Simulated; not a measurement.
Runs of the program on LiRh. The structure is hexagonal, space group P-6m2 (No. 187). Conventional cell: a = 2.652 Å, b = 2.652 Å, c = 4.327 Å, α = 90.00°, β = 90.00°, γ = 120.00°. Rh (site symmetry -6m2) is surrounded by 6 Li at 2.65 Å and 6 Rh at 2.65 Å. Li (site symmetry -6m2) has 6 Rh at 2.65 Å and 6 Li at 2.65 Å as nearest neighbours. The cell comes from a database or a generator and needn't be the stable form of this composition.

```tsv
task	level	spin	cell	k mesh	points for each segment of the path	gap on the mesh (eV)	pressure (GPa)	relaxed volume (Å³/atom)
band structure	LDA	SOC, no magnetisation	as given	8 × 8 × 5	14	none	-6.7	-
relaxation of cell and atoms	PBEsol	off	relaxed	11 × 11 × 6	-	-	0.0	12.92
relaxation of cell and atoms	LDA	off	relaxed	11 × 11 × 6	-	-	0.0	(a)
band structure	PBEsol	off	as given	11 × 11 × 6	14	none	(b)	-
band structure	LDA	off	as given	11 × 11 × 6	14	none	-6.8	-
```

Alike in all rows: potentials or basis built-in PAW; cutoff (eV) 420; smearing fermi-dirac 0.05 eV.

Problem. Estimate the missing entries.

Solution. (a) 12.49; (b) -2.8.

Caveats: the PAW data sets come from PBE, with cores solved anew for the run's functional, which leaves a small shift of forces and pressure; the plane-wave basis is chosen anew once the cell has moved, so the energies of steps on either side of that aren't comparable (some runs).

A k mesh can miss the band edges, and rows without SOC leave out spin-orbit coupling on Rh.

A gap of «none» marks a metal or a gap under the smearing width.

Runs at the PBE level aren't shown here.

Wall times with 2 atoms in the input: PBEsol band structure, 2.7 s; LDA band structure, 3.2 s; LDA cell relaxation, 5 s; PBEsol cell relaxation, 5.2 s; LDA band structure with spin-orbit coupling, 7.2 s. They ran on 2 threads of Arm Neoverse V1. The times give a sense of scale, and aren't a controlled comparison. The hosts were shared, so the times are rough. The program was a development build.
